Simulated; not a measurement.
# Eu (Im-3m): energies of magnetic orders

Aim: at the geometry relaxed with parallel moments, start Eu (Im-3m) in several magnetic orders and compare their energies. The run doesn't test whether this is the element's stable form.

Program: an electronic-structure code. Level of theory: DFT r²SCAN, scalar-relativistic, plane waves, PAW. These are calculated values, not measurements.

### 1 The system as given

It takes space group Im-3m (No. 229, cubic). The conventional cell has a = 4.454 Å, b = 4.454 Å, c = 4.454 Å, α = 90.00°, β = 90.00°, γ = 90.00°. Eu (site symmetry m-3m) is surrounded by 8 Eu at 3.86 Å.

Coordinates:

```cif
data_structure
_symmetry_space_group_name_H-M 'Im-3m'
_symmetry_Int_Tables_number 229
_cell_length_a 4.4542
_cell_length_b 4.4542
_cell_length_c 4.4542
_cell_angle_alpha 90.000
_cell_angle_beta 90.000
_cell_angle_gamma 90.000
_cell_volume 88.37
loop_
_atom_site_label
_atom_site_type_symbol
_atom_site_symmetry_multiplicity
_atom_site_Wyckoff_symbol
_atom_site_fract_x
_atom_site_fract_y
_atom_site_fract_z
_atom_site_occupancy
Eu1 Eu 2 a 0.00000 0.00000 0.00000 1
```

An earlier run at r²SCAN left this cell at 44.187 Å³/atom and 0.00 GPa (14×14×14 mesh).

### 2 Ferromagnetic, larger cell

Contents of input.yaml:

```yaml
crystal:
  lattice:
    - [4.4542420012, 0.0, 0.0]
    - [0.0, 4.4542420012, 0.0]
    - [0.0, 0.0, 4.4542420012]
  atoms:
    - { symbol: Eu, position: [0.0, 0.0, 0.0], spin: 7.0 }
    - { symbol: Eu, position: [0.5, 0.5, 0.5], spin: 7.0 }
basis:
  ecutwfc: 500
  ecutrho_ratio: 4
kpoints:
  mp_grid: { grid: [8, 8, 8] }
hamiltonian:
  xc: r2scan
scf:
  occupations: { method: gaussian, width: 0.05 }
  lower_state_search: "off"
output:
  forces: true
  stress: true
  eigenvalues: true
  populations: true
magnetization:
  spin_polarized: true
```

On the command line:

```console
dft run input.yaml --threads 2 --pin off --max-ram 5120MiB --backend cpu --events-out ev --progress --plain --runs-dir out
```

Log, cut to the lines that bear on the results:

```text
Warning: RAYON_NUM_THREADS=2 ignored (pool sized by the plan → 2); use --threads N
Eu: projections on atomic orbitals take those of the free atom [Kr 4d10] 4f7 5s2 5p6 5d0 6s2, of charge +0.00 (hamiltonian.pseudopotentials.projection_atoms); the dataset's partial waves leave at most 1.0e-3 of an orbital's norm unspanned inside its sphere
band count auto-derived: 30, from the close of a first SCF at 29 (N_el = 34.0; filled up to band 17; 29 by the electrons, moments and atoms)
[...]
Pseudopotentials: kind: paw
Pseudopotential: Eu, paw, valence charge 17, recommended cutoff 500 eV (meta_gga), Eu.paw
Functional definition: r2SCAN
[...]
Crystal: 2 atoms, lattice volume = 88.373 Å³
Basis set: ecut = 500 eV, 2205 PW (Γ), exchange–correlation on 144×144×144 points (64 copies of the dense FFT grid, shifted against one another)
Bands: 29, of which v1, the nominal top of the filled ones, is band 17 counted from 1 (16 counted from 0)
Symmetry: 96 space group operations
Space group: Im-3m (ITA 229), of the structure as read, at distance tolerance 4.5e-5 Å
Magnetic group: BNS 229.140 (UNI 1642), of the structure as read, at distance tolerance 4.5e-5 Å
k-points: 35 of 512
[...]
Starting moments: Σ|m| = 14 μB on 2 of 2 sites
[...]
SCF iter   2: F=-17560.342346 eV  HF=-17560.342346 eV  |F-HF|=9.64e-10  |Δ(HF+E_count)|=   1.15e-8  Δρ=1.13e-6 (↑1.13e-6 ↓9.45e-7)  dr2=9.57e-11  dr2_τ=7.26e-11  dr2_m=8.20e-10  M=15.805 μB ∫|m|=15.805 μB  ethr=9.34e-12  ⟨swp⟩=6.7  Hψ=8562  notcnv=0
[...]
this state was not tested for a lower state beside it, because the mixer in use, unlike msr1, does not test its closes by its own steps (another_mixer; see scf.mixing.algorithm and scf.lower_state_search)
SCF converged after 26 iterations (24 of them on 29 bands)
Magnetization: 15.8050 μB (24.9025 up, 9.0975 down)
Absolute magnetization: 15.8050 μB (∫|ρ↑−ρ↓|, with the PAW one-centre terms)
Spin contamination: 0.0156 ħ² per cell (⟨S²⟩ above its minimum at these occupations)
Per-site moments (μB) at R_I (Å): [(7.3305606490094934, 1.5912132751526697), (7.330560649009489, 1.5912132751526697)]
Free energy (F): -17560.342346 eV
[...]
E sigma→0 (E₀):  -17560.340213 eV
Entropy (-TS):   -0.004265 eV (-2.133 meV/atom)
Fermi energy:    8.644452 eV
[...]
--- Forces (eV/Å), atoms counted from 1 ---
  atom   1  Eu     0.00000000     0.00000000    -0.00000000
  atom   2  Eu     0.00000000     0.00000000     0.00000000
[...]
--- Stress (GPa, compression-positive) ---
       -0.080492       0.000000      -0.000000
       -0.000000      -0.080492       0.000000
        0.000000      -0.000000      -0.080492
  P = ⅓ Tr σ = -0.0805 GPa (-0.805 kbar)
--- Band table (eV; the first three rows and the last of 70) ---
[...]
--- Löwdin populations: 2 sites ---
  site symbol       q [e]    m [muB]
     0     Eu     16.9407     7.8568
     1     Eu     16.9407     7.8568
  spilling = 0.003488 (of n_electrons = 34.000000)
```

It took 2.2 min on 2 threads of Intel Xeon at 2.50GHz (Skylake/Cascade Lake), shared host; peak memory 0.7 GiB.

This gives: volume 44.187 Å³/atom, pressure -0.08 GPa, a metal on this mesh, moments in the atoms' spheres Eu 7.33 μB.

### 3 Antiferromagnetic, propagation vector (1, 1, 1)

input.yaml: that of step 2 with these lines changed.

```diff
@@ -7,3 +7,3 @@
     - { symbol: Eu, position: [0.0, 0.0, 0.0], spin: 7.0 }
-    - { symbol: Eu, position: [0.5, 0.5, 0.5], spin: 7.0 }
+    - { symbol: Eu, position: [0.5, 0.5, 0.5], spin: -7.0 }
 basis:
```

On the command line:

```console
dft run input.yaml --threads 2 --pin off --max-ram 5120MiB --backend cpu --events-out ev --progress --plain --runs-dir out
```

Log, cut to the lines that bear on the results:

```text
Warning: RAYON_NUM_THREADS=2 ignored (pool sized by the plan → 2); use --threads N
Eu: projections on atomic orbitals take those of the free atom [Kr 4d10] 4f7 5s2 5p6 5d0 6s2, of charge +0.00 (hamiltonian.pseudopotentials.projection_atoms); the dataset's partial waves leave at most 1.0e-3 of an orbital's norm unspanned inside its sphere
band count auto-derived: 30, from the close of a first SCF at 29 (N_el = 34.0; filled up to band 17; 29 by the electrons, moments and atoms)
[...]
Pseudopotentials: kind: paw
Pseudopotential: Eu, paw, valence charge 17, recommended cutoff 500 eV (meta_gga), Eu.paw
Functional definition: r2SCAN
[...]
Crystal: 2 atoms, lattice volume = 88.373 Å³
Basis set: ecut = 500 eV, 2205 PW (Γ), exchange–correlation on 144×144×144 points (64 copies of the dense FFT grid, shifted against one another)
[...]
Absolute magnetization: 14.1026 μB (∫|ρ↑−ρ↓|, with the PAW one-centre terms)
Spin contamination: 7.0214 ħ² per cell (⟨S²⟩ above its minimum at these occupations)
Per-site moments (μB) at R_I (Å): [(6.975317835687029, 1.5912132751526697), (-6.975317835687029, 1.5912132751526697)]
Free energy (F): -17560.193412 eV
[...]
E sigma→0 (E₀):  -17560.191347 eV
Entropy (-TS):   -0.004130 eV (-2.065 meV/atom)
Fermi energy:    8.525649 eV
[...]
--- Forces (eV/Å), atoms counted from 1 ---
  atom   1  Eu    -0.00000000     0.00000000     0.00000000
  atom   2  Eu     0.00000000     0.00000000    -0.00000000
[...]
--- Stress (GPa, compression-positive) ---
       -0.115761      -0.000000       0.000000
       -0.000000      -0.115761       0.000000
        0.000000       0.000000      -0.115761
  P = ⅓ Tr σ = -0.1158 GPa (-1.158 kbar)
--- Band table (eV; the first three rows and the last of 70) ---
[...]
--- Löwdin populations: 2 sites ---
  site symbol       q [e]    m [muB]
     0     Eu     16.9652     7.1000
     1     Eu     16.9652    -7.1000
  spilling = 0.002046 (of n_electrons = 34.000000)
```

Wall time 59 s (2 threads of Intel Xeon at 2.50GHz (Skylake/Cascade Lake), shared host); peak memory 0.69 GiB.

This gives: volume 44.187 Å³/atom, pressure -0.12 GPa, no gap, moments in the atoms' spheres Eu 6.98, -6.98 μB.

In this order, neighbours among magnetic atoms: 0 of 8 parallel, 6 of 6 parallel (shell by shell, nearest first).

### 4 Ferromagnetic, larger cell

Contents of input.yaml:

```yaml
crystal:
  lattice:
    - [2.2271210006, -2.2271210006, 2.2271210006]
    - [-2.2271210006, 2.2271210006, 2.2271210006]
    - [-4.4542420012, -4.4542420012, 0.0]
  atoms:
    - { symbol: Eu, position: [0.0, 0.0, 0.0], spin: 7.0 }
    - { symbol: Eu, position: [0.5, 0.5, 0.5], spin: 7.0 }
basis:
  ecutwfc: 500
  ecutrho_ratio: 4
kpoints:
  mp_grid: { grid: [10, 10, 6] }
hamiltonian:
  xc: r2scan
scf:
  occupations: { method: gaussian, width: 0.05 }
  lower_state_search: "off"
output:
  forces: true
  stress: true
  eigenvalues: true
  populations: true
magnetization:
  spin_polarized: true
```

On the command line:

```console
dft run input.yaml --threads 2 --pin off --max-ram 5120MiB --backend cpu --events-out ev --progress --plain --runs-dir out
```

Log, cut to the lines that bear on the results:

```text
Warning: RAYON_NUM_THREADS=2 ignored (pool sized by the plan → 2); use --threads N
Eu: projections on atomic orbitals take those of the free atom [Kr 4d10] 4f7 5s2 5p6 5d0 6s2, of charge +0.00 (hamiltonian.pseudopotentials.projection_atoms); the dataset's partial waves leave at most 1.0e-3 of an orbital's norm unspanned inside its sphere
band count auto-derived: 30, from the close of a first SCF at 29 (N_el = 34.0; filled up to band 17; 29 by the electrons, moments and atoms)
[...]
Pseudopotentials: kind: paw
Pseudopotential: Eu, paw, valence charge 17, recommended cutoff 500 eV (meta_gga), Eu.paw
Functional definition: r2SCAN
[...]
Crystal: 2 atoms, lattice volume = 88.373 Å³
Basis set: ecut = 500 eV, 2169 PW (Γ), exchange–correlation on 120×120×192 points (64 copies of the dense FFT grid, shifted against one another)
[...]
Absolute magnetization: 15.6035 μB (∫|ρ↑−ρ↓|, with the PAW one-centre terms)
Spin contamination: 0.0157 ħ² per cell (⟨S²⟩ above its minimum at these occupations)
Per-site moments (μB) at R_I (Å): [(7.283977069748193, 1.5912132751526697), (7.283977069748193, 1.5912132751526697)]
Free energy (F): -17560.334985 eV
[...]
E sigma→0 (E₀):  -17560.332646 eV
Entropy (-TS):   -0.004678 eV (-2.339 meV/atom)
Fermi energy:    8.650650 eV
[...]
--- Forces (eV/Å), atoms counted from 1 ---
  atom   1  Eu    -0.00000000    -0.00000000    -0.00000000
  atom   2  Eu    -0.00000000    -0.00000000    -0.00000000
[...]
--- Stress (GPa, compression-positive) ---
        0.000621       0.003981       0.000000
        0.003981       0.000621      -0.000000
        0.000000       0.000000      -0.039722
  P = ⅓ Tr σ = -0.0128 GPa (-0.128 kbar)
--- Band table (eV; the first three rows and the last of 248) ---
[...]
--- Löwdin populations: 2 sites ---
  site symbol       q [e]    m [muB]
     0     Eu     16.9458     7.7631
     1     Eu     16.9458     7.7631
  spilling = 0.003186 (of n_electrons = 34.000000)
```

It took 5 min on 2 threads of Intel Xeon at 2.50GHz (Skylake/Cascade Lake), shared host; peak memory 0.98 GiB.

In short: volume 44.187 Å³/atom, pressure -0.01 GPa, a metal on this mesh, moments in the atoms' spheres Eu 7.28 μB.

### 5 Antiferromagnetic, propagation vector (1/2, 1/2, 0)

input.yaml: that of step 4 with these lines changed.

```diff
@@ -7,3 +7,3 @@
     - { symbol: Eu, position: [0.0, 0.0, 0.0], spin: 7.0 }
-    - { symbol: Eu, position: [0.5, 0.5, 0.5], spin: 7.0 }
+    - { symbol: Eu, position: [0.5, 0.5, 0.5], spin: -7.0 }
 basis:
```

On the command line:

```console
dft run input.yaml --threads 2 --pin off --max-ram 5120MiB --backend cpu --events-out ev --progress --plain --runs-dir out
```

Log, cut to the lines that bear on the results:

```text
Warning: RAYON_NUM_THREADS=2 ignored (pool sized by the plan → 2); use --threads N
Eu: projections on atomic orbitals take those of the free atom [Kr 4d10] 4f7 5s2 5p6 5d0 6s2, of charge +0.00 (hamiltonian.pseudopotentials.projection_atoms); the dataset's partial waves leave at most 1.0e-3 of an orbital's norm unspanned inside its sphere
band count auto-derived: 30, from the close of a first SCF at 29 (N_el = 34.0; filled up to band 17; 29 by the electrons, moments and atoms)
[...]
Pseudopotentials: kind: paw
Pseudopotential: Eu, paw, valence charge 17, recommended cutoff 500 eV (meta_gga), Eu.paw
Functional definition: r2SCAN
[...]
Crystal: 2 atoms, lattice volume = 88.373 Å³
Basis set: ecut = 500 eV, 2169 PW (Γ), exchange–correlation on 120×120×192 points (64 copies of the dense FFT grid, shifted against one another)
[...]
Absolute magnetization: 14.6908 μB (∫|ρ↑−ρ↓|, with the PAW one-centre terms)
Spin contamination: 7.2352 ħ² per cell (⟨S²⟩ above its minimum at these occupations)
Per-site moments (μB) at R_I (Å): [(7.085749262978655, 1.5912132751526697), (-7.085749262978655, 1.5912132751526697)]
Free energy (F): -17560.283552 eV
[...]
E sigma→0 (E₀):  -17560.282300 eV
Entropy (-TS):   -0.002504 eV (-1.252 meV/atom)
Fermi energy:    8.590455 eV
[...]
--- Forces (eV/Å), atoms counted from 1 ---
  atom   1  Eu    -0.00000000    -0.00000000     0.00000000
  atom   2  Eu    -0.00000000    -0.00000000    -0.00000000
[...]
--- Stress (GPa, compression-positive) ---
        0.091361       0.600162       0.000000
        0.600162       0.091361       0.000000
        0.000000       0.000000      -0.944394
  P = ⅓ Tr σ = -0.2539 GPa (-2.539 kbar)
--- Band table (eV; the first three rows and the last of 248) ---
[...]
--- Löwdin populations: 2 sites ---
  site symbol       q [e]    m [muB]
     0     Eu     16.9608     7.3215
     1     Eu     16.9608    -7.3215
  spilling = 0.002306 (of n_electrons = 34.000000)
```

Run time: 2.8 min. Hardware: 2 threads of Intel Xeon at 2.50GHz (Skylake/Cascade Lake), shared host; peak memory 0.92 GiB.

This gives: volume 44.187 Å³/atom, pressure -0.25 GPa, metallic, moments in the atoms' spheres Eu 7.09, -7.09 μB.

In this order, neighbours among magnetic atoms: 4 of 8 parallel, 2 of 6 parallel (shell by shell, nearest first).

### 6 No spin polarisation

Contents of input.yaml:

```yaml
crystal:
  lattice:
    - [-2.2271210006, 2.2271210006, 2.2271210006]
    - [2.2271210006, -2.2271210006, 2.2271210006]
    - [2.2271210006, 2.2271210006, -2.2271210006]
  atoms:
    - { symbol: Eu, position: [0.0, 0.0, 0.0] }
basis:
  ecutwfc: 500
  ecutrho_ratio: 4
kpoints:
  mp_grid: { grid: [14, 14, 14] }
hamiltonian:
  xc: r2scan
scf:
  occupations: { method: gaussian, width: 0.05 }
output:
  forces: true
  stress: true
  eigenvalues: true
```

On the command line:

```console
dft run input.yaml --threads 2 --pin off --max-ram 5120MiB --backend cpu --events-out ev --progress --plain --runs-dir out
```

Log, cut to the lines that bear on the results:

```text
Warning: RAYON_NUM_THREADS=2 ignored (pool sized by the plan → 2); use --threads N
band count auto-derived: 16 (N_el = 17.0; filled up to band 9; 13 by the electrons, moments and atoms)
[...]
Pseudopotentials: kind: paw
Pseudopotential: Eu, paw, valence charge 17, recommended cutoff 500 eV (meta_gga), Eu.paw
Functional definition: r2SCAN
[...]
Crystal: 1 atoms, lattice volume = 44.187 Å³
Basis set: ecut = 500 eV, 1061 PW (Γ), exchange–correlation on 120×120×120 points (64 copies of the dense FFT grid, shifted against one another)
Bands: 16, of which v1, the nominal top of the filled ones, is band 9 counted from 1 (8 counted from 0)
Symmetry: 48 space group operations
Space group: Im-3m (ITA 229), of the structure as read, at distance tolerance 3.5e-5 Å
k-points: 104 of 2744
[...]
SCF iter  15: F=-8772.421112 eV  HF=-8772.421112 eV  |F-HF|=1.57e-8  |Δ(HF+E_count)|=   1.38e-6  Δρ=6.06e-6  dr2=1.85e-8  dr2_τ=8.60e-11  ethr=5.88e-10  ⟨swp⟩=8.1  Hψ=68440  notcnv=0
[...]
SCF converged after 15 iterations
Free energy (F): -8772.421112 eV
[...]
E sigma→0 (E₀):  -8772.415355 eV
Entropy (-TS):   -0.011512 eV (-11.512 meV/atom)
Fermi energy:    8.689241 eV
[...]
--- Forces (eV/Å), atoms counted from 1 ---
  atom   1  Eu     0.00000000     0.00000000     0.00000000
[...]
--- Stress (GPa, compression-positive) ---
       -2.909824       0.000657      -0.000657
        0.000239      -3.374483      -0.101832
       -0.000239      -0.101832      -3.374483
  P = ⅓ Tr σ = -3.2196 GPa (-32.196 kbar)
--- Band table (eV; the first three rows and the last of 744) ---
  k-point 0: bands = ["-33.8587", "-12.1036", "-12.0885", "-12.0877", "4.4632", "7.8273", "7.9272", "7.9835", "8.6456", "9.7812", "9.8902", "9.9486", "10.9055", "10.9243", "10.9580", "12.5311"]
[...]
```

Run time: 4.2 min. Hardware: 2 threads of Intel Xeon at 2.50GHz (Skylake/Cascade Lake), shared host; peak memory 0.88 GiB.

Result: volume 44.187 Å³/atom, pressure -3.22 GPa, no gap.

### 7 Comparison

Orders of one name are numbered as they were run above.

```csv
order,above the lowest (meV/atom),largest moment (μB),pressure (GPa),gap on the mesh (eV),order kept
ferromagnetic,0.0,7.28,0.0,0.00,yes
"antiferromagnetic, propagation vector (1, 1, 1)",74.4,6.97,-0.1,0.00,yes
"antiferromagnetic, propagation vector (1/2, 1/2, 0)",25.2,7.09,-0.3,0.00,yes
no spin polarisation,7752.3,0.00,-3.2,0.00,yes
```

The first row is the run of the earlier session that started with parallel moments (-8780.1676 eV/atom). A larger cell is measured against the parallel state in that same cell where that was run, so that mesh errors cancel.

The work goes on in this order: antiferromagnetic, propagation vector (1/2, 1/2, 0), as the task asked, though it isn't the lowest.

(Part 1 of 2 ends here.)
